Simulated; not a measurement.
**BeBH (triplet): the correlation ladder at scale of all distances = 1.119, cc-pVDZ**

Aim: climb from Hartree-Fock through coupled cluster and multireference methods for BeBH (triplet) at one geometry and basis, and see what each rung misses.

Computed with an electronic-structure code, Gaussian basis. Level: cc-pVDZ, core rule «outside noble gas», up to 2 orbitals frozen.

The runs, in order: UHF; CCSD(T) on ROHF; CCSD(T) on UHF; BCCD(T) on ROHF; CISD as a restricted active space (open shells left free, so some higher excitations enter); CCSDT(Q) on ROHF; CCSDT(Q) on UHF; CASSCF and MRCISD+Q, 4 electrons in 4 orbitals; CASSCF and NEVPT2, 4 electrons in 4 orbitals; Full CI.

27 further runs of the same task are left out: 9 for a known fault of the program, 10 that didn't finish, 8 set aside as unsound or not needed. Runs told in other sessions of the task aren't counted.

## Step 1: The system

The geometry derives from a PBE0/def2-TZVP stationary point (not a proven minimum). All distances are scaled together.

3 atoms, charge 0, spin multiplicity 3.

Atoms are counted from 1 here; the program's logs count them from 0.

Bond lengths: B1–Be2 2.029 Å, B1–H3 1.331 Å. Angles: Be2–B1–H3 180.0°.

In the tables R marks a restricted open-shell determinant and U an unrestricted one; 'pair' is the active space of 4 electrons in 4 orbitals; energies count from the table's Hartree-Fock row.

## Step 2: UHF

Input file in.yaml:

```yaml
crystal:
  periodic: [false, false, false]
  atoms:
    - {symbol: B, position_ang: [0.000000, 0.000000, 0.232535]}
    - {symbol: Be, position_ang: [0.000000, 0.000000, -1.796003]}
    - {symbol: H, position_ang: [0.000000, 0.000000, 1.563468]}
basis:
  gaussian: {orbitals: cc-pVDZ}
magnetization: {spin_polarized: true, initial_magnetization: 2}
hamiltonian: {xc: hf}
output: {orbitals: {seedname: orbitals}}
```

Launch:

```
> dft run in.yaml --threads 1 --pin off --events-out ev --progress --plain --max-ram 2393MiB
```

Log:

```text
Functional definition: HF
  name "HF"
  cite "Fock, Z. Phys. 61, 126 (1930) doi:10.1007/BF01340294"
  parent pbe
  exchange = exact_x
  correlation = 0
307 factors; integrals over basis functions are off by at most 9.1e-4 eV
mean field evaluation 1: about -1080.0474 eV, gradient 7.4e0 eV
mean field evaluation 2: about -1080.0673 eV, gradient 7.5e0 eV
mean field evaluation 4: about -1081.5994 eV, gradient 1.3e0 eV
mean field evaluation 8: about -1081.6695 eV, gradient 1.1e-1 eV
mean field evaluation 16: about -1081.3236 eV, gradient 1.9e0 eV
mean field evaluation 32: about -1081.5115 eV, gradient 1.6e0 eV
mean field -1081.66995872 eV, -39.7506378007 hartree, gradient 2.5e-5 eV, S^2 2.014931; 2 other end points of the search recorded, 0 dependent functions left out
reference -1081.66995872 eV, -39.7506378007 hartree; 6, 4 occupied and 27, 29 virtual orbitals, 307 factors
Total energy: -1081.66995872 eV, -39.7506378007 hartree
```

It took 0.21 s on 1 thread of Arm Neoverse V1, shared host.

From the report: ⟨S²⟩ of the determinant 2.015 (pure triplet: 2.00).

## Step 3: CCSD(T) on ROHF

in.yaml: that of step 2 with these lines changed.

```diff
@@ -8,4 +8,3 @@
   gaussian: {orbitals: cc-pVDZ}
-magnetization: {spin_polarized: true, initial_magnetization: 2}
-hamiltonian: {xc: hf}
-output: {orbitals: {seedname: orbitals}}
+magnetization: {spin_polarized: false, initial_magnetization: 2}
+correlation: {method: ccsd_t, electrons: outside_noble_gas}
```

Launched as before.

Log:

```text
Functional definition: HF
  name "HF"
  cite "Fock, Z. Phys. 61, 126 (1930) doi:10.1007/BF01340294"
  parent pbe
  exchange = exact_x
  correlation = 0
307 factors; integrals over basis functions are off by at most 9.1e-4 eV
mean field evaluation 1: about -1080.0684 eV, gradient 8.1e0 eV
mean field evaluation 2: about -1080.0899 eV, gradient 8.2e0 eV
mean field evaluation 4: about -1081.5158 eV, gradient 1.5e0 eV
mean field evaluation 8: about -1081.5730 eV, gradient 7.8e-4 eV
mean field evaluation 16: about -1081.4623 eV, gradient 1.5e0 eV
mean field evaluation 32: about -1081.5729 eV, gradient 1.1e-1 eV
mean field evaluation 64: about -1079.5621 eV, gradient 6.5e-1 eV
mean field evaluation 96: about -1075.9842 eV, gradient 9.2e-4 eV
mean field evaluation 128: about -1079.5819 eV, gradient 9.7e-3 eV
mean field evaluation 160: about -1077.9184 eV, gradient 4.6e-1 eV
mean field -1081.57299877 eV, -39.7470745884 hartree, gradient 2.7e-6 eV, S^2 2.000000; 3 other end points of the search recorded, 0 dependent functions left out
mean field evaluation 192: about -1081.4076 eV, gradient 1.7e0 eV
determinant -1081.57299877 eV, -39.7470745884 hartree, with singles and doubles -1084.44157405 eV, -39.8524927856 hartree
determinant -1079.58195078 eV, -39.6739049244 hartree, with singles and doubles -1083.09764512 eV, -39.8031043083 hartree
2 core orbitals not correlated: weight in the atoms' cores, before any rotation towards them, 1.000 or more for the frozen orbitals, at most 0.000 for the correlated occupied ones
reference -1081.57299877 eV, -39.7470745884 hartree; 4, 2 occupied and 27, 29 virtual orbitals, 307 factors
second order -2.13183951 eV of doubles, -0.05093474 eV of singles
cycle   1  -2.86850908 eV  change    6.6e-5 eV  update   5.7e-4
cycle   2  -2.86848995 eV  change    1.9e-5 eV  update   3.7e-4
cycle   3  -2.86847946 eV  change    1.0e-5 eV  update   1.7e-4
cycle   4  -2.86849982 eV  change   -2.0e-5 eV  update   7.6e-5
cycle   5  -2.86856291 eV  change   -6.3e-5 eV  update   2.4e-5
cycle   6  -2.86858773 eV  change   -2.5e-5 eV  update   7.7e-6
cycle   7  -2.86859167 eV  change   -3.9e-6 eV  update   3.4e-6
perturbative correction -0.08247520 eV, -0.0030309077 hartree
Total energy: -1084.52406564 eV, -39.8555242955 hartree
```

Run time: 0.72 s. Hardware: 1 thread of Arm Neoverse V1, shared host.

From the report: correlation -2.9511 eV; T1 0.026; largest double amplitude 0.05.

## Step 4: CCSD(T) on UHF

in.yaml: that of step 3 with these lines changed.

```diff
@@ -8,3 +8,3 @@
   gaussian: {orbitals: cc-pVDZ}
-magnetization: {spin_polarized: false, initial_magnetization: 2}
+magnetization: {spin_polarized: true, initial_magnetization: 2}
 correlation: {method: ccsd_t, electrons: outside_noble_gas}
```

Launched as before.

Log:

```text
Functional definition: HF
  name "HF"
  cite "Fock, Z. Phys. 61, 126 (1930) doi:10.1007/BF01340294"
  parent pbe
  exchange = exact_x
  correlation = 0
307 factors; integrals over basis functions are off by at most 9.1e-4 eV
mean field evaluation 1: about -1080.0474 eV, gradient 7.4e0 eV
mean field evaluation 2: about -1080.0673 eV, gradient 7.5e0 eV
mean field evaluation 4: about -1081.5994 eV, gradient 1.3e0 eV
mean field evaluation 8: about -1081.6695 eV, gradient 1.1e-1 eV
mean field evaluation 16: about -1081.1445 eV, gradient 3.7e0 eV
mean field evaluation 32: about -1081.6429 eV, gradient 6.0e-1 eV
mean field evaluation 64: about -1079.6811 eV, gradient 2.8e-1 eV
mean field evaluation 96: about -1079.6872 eV, gradient 8.2e-3 eV
mean field evaluation 128: about -1079.7714 eV, gradient 5.7e-3 eV
mean field evaluation 160: about -1081.6700 eV, gradient 7.3e-4 eV
mean field -1081.66995872 eV, -39.7506378007 hartree, gradient 2.2e-6 eV, S^2 2.014931; 6 other end points of the search recorded, 0 dependent functions left out
determinant -1081.66995872 eV, -39.7506378007 hartree, with singles and doubles -1084.44510656 eV, -39.8526226027 hartree
determinant -1079.77141512 eV, -39.6808676102 hartree, with singles and doubles -1083.06155069 eV, -39.8017778622 hartree
determinant -1079.68732008 eV, -39.6777771746 hartree, with singles and doubles -1083.09063287 eV, -39.8028466130 hartree
2 core orbitals not correlated: weight in the atoms' cores, before any rotation towards them, 1.000 or more for the frozen orbitals, at most 0.000 for the correlated occupied ones
reference -1081.66995872 eV, -39.7506378007 hartree; 4, 2 occupied and 27, 29 virtual orbitals, 307 factors
second order -2.08049381 eV of doubles, -0.00000000 eV of singles
cycle   1  -2.77501832 eV  change    1.3e-4 eV  update   6.0e-4
cycle   2  -2.77493499 eV  change    8.3e-5 eV  update   3.8e-4
cycle   3  -2.77488895 eV  change    4.6e-5 eV  update   1.6e-4
cycle   4  -2.77488510 eV  change    3.9e-6 eV  update   6.9e-5
cycle   5  -2.77494059 eV  change   -5.5e-5 eV  update   2.2e-5
cycle   6  -2.77496931 eV  change   -2.9e-5 eV  update   6.7e-6
cycle   7  -2.77497629 eV  change   -7.0e-6 eV  update   2.1e-6
perturbative correction -0.07900408 eV, -0.0029033464 hartree
Total energy: -1084.52393909 eV, -39.8555196448 hartree
```

Run time: 0.84 s. Hardware: 1 thread of Arm Neoverse V1, shared host.

From the report: ⟨S²⟩ of the determinant 2.015 (pure triplet: 2.00); correlation -2.8540 eV; T1 0.023; largest double amplitude 0.05.

## Step 5: BCCD(T) on ROHF

in.yaml: that of step 4 with these lines changed.

```diff
@@ -8,3 +8,3 @@
   gaussian: {orbitals: cc-pVDZ}
-magnetization: {spin_polarized: true, initial_magnetization: 2}
-correlation: {method: ccsd_t, electrons: outside_noble_gas}
+magnetization: {spin_polarized: false, initial_magnetization: 2}
+correlation: {method: bccd_t, electrons: outside_noble_gas}
```

Launched as before.

Log:

```text
Functional definition: HF
  name "HF"
  cite "Fock, Z. Phys. 61, 126 (1930) doi:10.1007/BF01340294"
  parent pbe
  exchange = exact_x
  correlation = 0
307 factors; integrals over basis functions are off by at most 9.1e-4 eV
mean field evaluation 1: about -1080.0684 eV, gradient 8.1e0 eV
mean field evaluation 2: about -1080.0899 eV, gradient 8.2e0 eV
mean field evaluation 4: about -1081.5158 eV, gradient 1.5e0 eV
mean field evaluation 8: about -1081.5730 eV, gradient 7.8e-4 eV
mean field evaluation 16: about -1081.4623 eV, gradient 1.5e0 eV
mean field evaluation 32: about -1081.5729 eV, gradient 1.1e-1 eV
mean field evaluation 64: about -1079.5621 eV, gradient 6.5e-1 eV
mean field evaluation 96: about -1075.9842 eV, gradient 9.2e-4 eV
mean field evaluation 128: about -1079.5819 eV, gradient 9.7e-3 eV
mean field evaluation 160: about -1077.9184 eV, gradient 4.6e-1 eV
mean field -1081.57299877 eV, -39.7470745884 hartree, gradient 2.7e-6 eV, S^2 2.000000; 3 other end points of the search recorded, 0 dependent functions left out
mean field evaluation 192: about -1081.4076 eV, gradient 1.7e0 eV
determinant -1081.57299877 eV, -39.7470745884 hartree, with singles and doubles -1084.44157405 eV, -39.8524927856 hartree
determinant -1079.58195078 eV, -39.6739049244 hartree, with singles and doubles -1083.09764512 eV, -39.8031043083 hartree
2 core orbitals not correlated: weight in the atoms' cores, before any rotation towards them, 1.000 or more for the frozen orbitals, at most 0.000 for the correlated occupied ones
reference -1081.57299877 eV, -39.7470745884 hartree; 4, 2 occupied and 27, 29 virtual orbitals, 307 factors
second order -2.13183951 eV of doubles, -0.05093474 eV of singles
cycle   1  -2.87079608 eV  change   -2.2e-3 eV  update   4.0e-3
cycle   2  -2.86940702 eV  change    1.4e-3 eV  update   1.6e-3
cycle   3  -2.86901529 eV  change    3.9e-4 eV  update   8.1e-4
cycle   4  -2.86919073 eV  change   -1.8e-4 eV  update   3.5e-4
cycle   5  -2.86926144 eV  change   -7.1e-5 eV  update   1.5e-4
cycle   6  -2.86928298 eV  change   -2.2e-5 eV  update   6.6e-5
cycle   7  -2.86930400 eV  change   -2.1e-5 eV  update   2.7e-5
cycle   8  -2.86930741 eV  change   -3.4e-6 eV  update   1.1e-5
cycle   9  -2.86930465 eV  change    2.8e-6 eV  update   4.8e-6
perturbative correction -0.08215862 eV, -0.0030192735 hartree
Total energy: -1084.52446204 eV, -39.8555388629 hartree
```

Run time: 0.87 s. Hardware: 1 thread of Arm Neoverse V1, shared host.

From the report: correlation -2.9515 eV; largest double amplitude 0.05.

## Step 6: CISD as a restricted active space (open shells left free, so some higher excitations enter)

in.yaml: that of step 5 with these lines changed.

```diff
@@ -9,2 +9,2 @@
 magnetization: {spin_polarized: false, initial_magnetization: 2}
-correlation: {method: bccd_t, electrons: outside_noble_gas}
+correlation: {active_space: {ras: {orbitals: [2, 2, 27], electrons: 6, max_holes: 2, max_particles: 2}, fixed_orbitals: true}}
```

The command is unchanged.

Log:

```text
Functional definition: HF
  name "HF"
  cite "Fock, Z. Phys. 61, 126 (1930) doi:10.1007/BF01340294"
  parent pbe
  exchange = exact_x
  correlation = 0
307 factors; integrals over basis functions are off by at most 9.1e-4 eV
mean field evaluation 1: about -1080.0684 eV, gradient 8.1e0 eV
mean field evaluation 2: about -1080.0899 eV, gradient 8.2e0 eV
mean field evaluation 4: about -1081.5158 eV, gradient 1.5e0 eV
mean field evaluation 8: about -1081.5730 eV, gradient 7.8e-4 eV
mean field evaluation 16: about -1081.5736 eV, gradient 1.1e-1 eV
mean field -1081.57299877 eV, -39.7470745884 hartree, gradient 2.7e-6 eV, S^2 2.000000; 2 other end points of the search recorded, 0 dependent functions left out
reference -1081.57299877 eV, -39.7470745884 hartree; 6, 4 occupied and 27, 29 virtual orbitals, 307 factors
state -1084.35053404 eV, -39.8491471268 hartree
Total energy: -1084.35053404 eV, -39.8491471268 hartree
```

Run time: 0.69 s. Hardware: 1 thread of Arm Neoverse V1, shared host.

From the report: 8,248 determinants.

## Step 7: CCSDT(Q) on ROHF

in.yaml: that of step 6 with these lines changed.

```diff
@@ -9,2 +9,2 @@
 magnetization: {spin_polarized: false, initial_magnetization: 2}
-correlation: {active_space: {ras: {orbitals: [2, 2, 27], electrons: 6, max_holes: 2, max_particles: 2}, fixed_orbitals: true}}
+correlation: {method: ccsdt_q, electrons: outside_noble_gas}
```

The command is unchanged.

Log:

```text
Functional definition: HF
  name "HF"
  cite "Fock, Z. Phys. 61, 126 (1930) doi:10.1007/BF01340294"
  parent pbe
  exchange = exact_x
  correlation = 0
573 factors; integrals over basis functions are off by at most 2.3e-7 eV
mean field evaluation 1: about -1080.0700 eV, gradient 8.1e0 eV
mean field evaluation 2: about -1080.0903 eV, gradient 8.2e0 eV
mean field evaluation 4: about -1081.5153 eV, gradient 1.5e0 eV
mean field evaluation 8: about -1081.5730 eV, gradient 7.4e-4 eV
mean field evaluation 16: about -1081.4646 eV, gradient 1.5e0 eV
mean field evaluation 32: about -1081.5732 eV, gradient 1.6e-1 eV
mean field evaluation 64: about -1079.5745 eV, gradient 2.7e-1 eV
mean field evaluation 96: about -1077.9251 eV, gradient 6.7e-1 eV
mean field evaluation 128: about -1079.5820 eV, gradient 1.2e-4 eV
mean field evaluation 160: about -1077.9201 eV, gradient 2.2e-3 eV
mean field -1081.57302806 eV, -39.7470756646 hartree, gradient 1.2e-6 eV, S^2 2.000000; 3 other end points of the search recorded, 0 dependent functions left out
mean field evaluation 192: about -1081.6697 eV, gradient 7.0e-2 eV
determinant -1081.57302806 eV, -39.7470756646 hartree, with singles and doubles -1084.44160800 eV, -39.8524940330 hartree
determinant -1079.58198972 eV, -39.6739063553 hartree, with singles and doubles -1083.09768952 eV, -39.8031059400 hartree
2 core orbitals not correlated: weight in the atoms' cores, before any rotation towards them, 1.000 or more for the frozen orbitals, at most 0.000 for the correlated occupied ones
reference -1081.57302806 eV, -39.7470756646 hartree; 4, 2 occupied and 27, 29 virtual orbitals, 573 factors
second order -2.13185478 eV of doubles, -0.05093431 eV of singles
cycle   1  -2.64953165 eV  change   -4.7e-1 eV  update   6.5e-2
cycle   2  -2.94061629 eV  change   -2.9e-1 eV  update   3.3e-2
cycle   3  -2.96806222 eV  change   -2.7e-2 eV  update   1.4e-2
cycle   4  -2.98038178 eV  change   -1.2e-2 eV  update   7.3e-3
cycle   5  -2.98060885 eV  change   -2.3e-4 eV  update   3.0e-3
cycle   6  -2.97972627 eV  change    8.8e-4 eV  update   1.3e-3
cycle   7  -2.98008146 eV  change   -3.6e-4 eV  update   5.9e-4
cycle   8  -2.98037867 eV  change   -3.0e-4 eV  update   2.7e-4
cycle   9  -2.98033278 eV  change    4.6e-5 eV  update   1.5e-4
cycle  10  -2.98022466 eV  change    1.1e-4 eV  update   7.9e-5
cycle  11  -2.98025275 eV  change   -2.8e-5 eV  update   3.7e-5
cycle  12  -2.98028243 eV  change   -3.0e-5 eV  update   1.9e-5
cycle  13  -2.98029553 eV  change   -1.3e-5 eV  update   7.9e-6
cycle  14  -2.98029503 eV  change    5.0e-7 eV  update   3.6e-6
cycle  15  -2.98029224 eV  change    2.8e-6 eV  update   1.8e-6
cycle  16  -2.98029121 eV  change    1.0e-6 eV  update   8.4e-7
cycle  17  -2.98029094 eV  change    2.7e-7 eV  update   4.3e-7
perturbative correction -0.00361233 eV, -0.0001327506 hartree
Total energy: -1084.55693132 eV, -39.8567320870 hartree
```

Wall time 3.8 s (1 thread of Arm Neoverse V1, shared host).

From the report: correlation -2.9839 eV; T1 0.028; largest double amplitude 0.05.

## Step 8: CCSDT(Q) on UHF

in.yaml: that of step 7 with these lines changed.

```diff
@@ -8,3 +8,3 @@
   gaussian: {orbitals: cc-pVDZ}
-magnetization: {spin_polarized: false, initial_magnetization: 2}
+magnetization: {spin_polarized: true, initial_magnetization: 2}
 correlation: {method: ccsdt_q, electrons: outside_noble_gas}
```

Launched as before.

Log:

```text
Functional definition: HF
  name "HF"
  cite "Fock, Z. Phys. 61, 126 (1930) doi:10.1007/BF01340294"
  parent pbe
  exchange = exact_x
  correlation = 0
573 factors; integrals over basis functions are off by at most 2.3e-7 eV
mean field evaluation 1: about -1080.0490 eV, gradient 7.4e0 eV
mean field evaluation 2: about -1080.0677 eV, gradient 7.5e0 eV
mean field evaluation 4: about -1081.5986 eV, gradient 1.3e0 eV
mean field evaluation 8: about -1081.6696 eV, gradient 1.0e-1 eV
mean field evaluation 16: about -1081.1465 eV, gradient 3.7e0 eV
mean field evaluation 32: about -1081.6461 eV, gradient 6.7e-1 eV
mean field evaluation 64: about -1079.6714 eV, gradient 2.9e-1 eV
mean field evaluation 96: about -1077.8079 eV, gradient 7.4e-1 eV
mean field evaluation 128: about -1078.5428 eV, gradient 3.4e0 eV
mean field evaluation 160: about -1079.6408 eV, gradient 2.1e-1 eV
mean field evaluation 192: about -1078.0629 eV, gradient 6.2e-1 eV
mean field -1081.66998733 eV, -39.7506388522 hartree, gradient 2.7e-6 eV, S^2 2.014931; 7 other end points of the search recorded, 0 dependent functions left out
determinant -1081.66998733 eV, -39.7506388522 hartree, with singles and doubles -1084.44514062 eV, -39.8526238543 hartree
determinant -1079.77143914 eV, -39.6808684931 hartree, with singles and doubles -1083.06159781 eV, -39.8017795939 hartree
determinant -1079.68736280 eV, -39.6777787445 hartree, with singles and doubles -1083.09068008 eV, -39.8028483475 hartree
determinant -1079.64010820 eV, -39.6760421699 hartree, with singles and doubles -1083.10435342 eV, -39.8033508336 hartree
2 core orbitals not correlated: weight in the atoms' cores, before any rotation towards them, 1.000 or more for the frozen orbitals, at most 0.000 for the correlated occupied ones
reference -1081.66998733 eV, -39.7506388522 hartree; 4, 2 occupied and 27, 29 virtual orbitals, 573 factors
second order -2.08050999 eV of doubles, -0.00000000 eV of singles
cycle   1  -2.54135890 eV  change   -4.6e-1 eV  update   6.5e-2
cycle   2  -2.84143167 eV  change   -3.0e-1 eV  update   3.4e-2
cycle   3  -2.87215359 eV  change   -3.1e-2 eV  update   1.5e-2
cycle   4  -2.88347924 eV  change   -1.1e-2 eV  update   7.4e-3
cycle   5  -2.88382924 eV  change   -3.5e-4 eV  update   3.2e-3
cycle   6  -2.88316821 eV  change    6.6e-4 eV  update   1.4e-3
cycle   7  -2.88356697 eV  change   -4.0e-4 eV  update   5.7e-4
cycle   8  -2.88381348 eV  change   -2.5e-4 eV  update   2.4e-4
cycle   9  -2.88377013 eV  change    4.3e-5 eV  update   1.1e-4
cycle  10  -2.88368305 eV  change    8.7e-5 eV  update   5.3e-5
cycle  11  -2.88369019 eV  change   -7.1e-6 eV  update   2.7e-5
cycle  12  -2.88370910 eV  change   -1.9e-5 eV  update   1.6e-5
cycle  13  -2.88372293 eV  change   -1.4e-5 eV  update   7.6e-6
cycle  14  -2.88372341 eV  change   -4.8e-7 eV  update   3.6e-6
cycle  15  -2.88372048 eV  change    2.9e-6 eV  update   1.8e-6
cycle  16  -2.88371933 eV  change    1.2e-6 eV  update   8.4e-7
cycle  17  -2.88371908 eV  change    2.5e-7 eV  update   4.3e-7
perturbative correction -0.00353172 eV, -0.0001297883 hartree
Total energy: -1084.55723813 eV, -39.8567433621 hartree
```

Run time: 3.9 s. Hardware: 1 thread of Arm Neoverse V1, shared host.

From the report: ⟨S²⟩ of the determinant 2.015 (pure triplet: 2.00); correlation -2.8873 eV; T1 0.026; largest double amplitude 0.05.

(Part 1 of 2 ends here.)
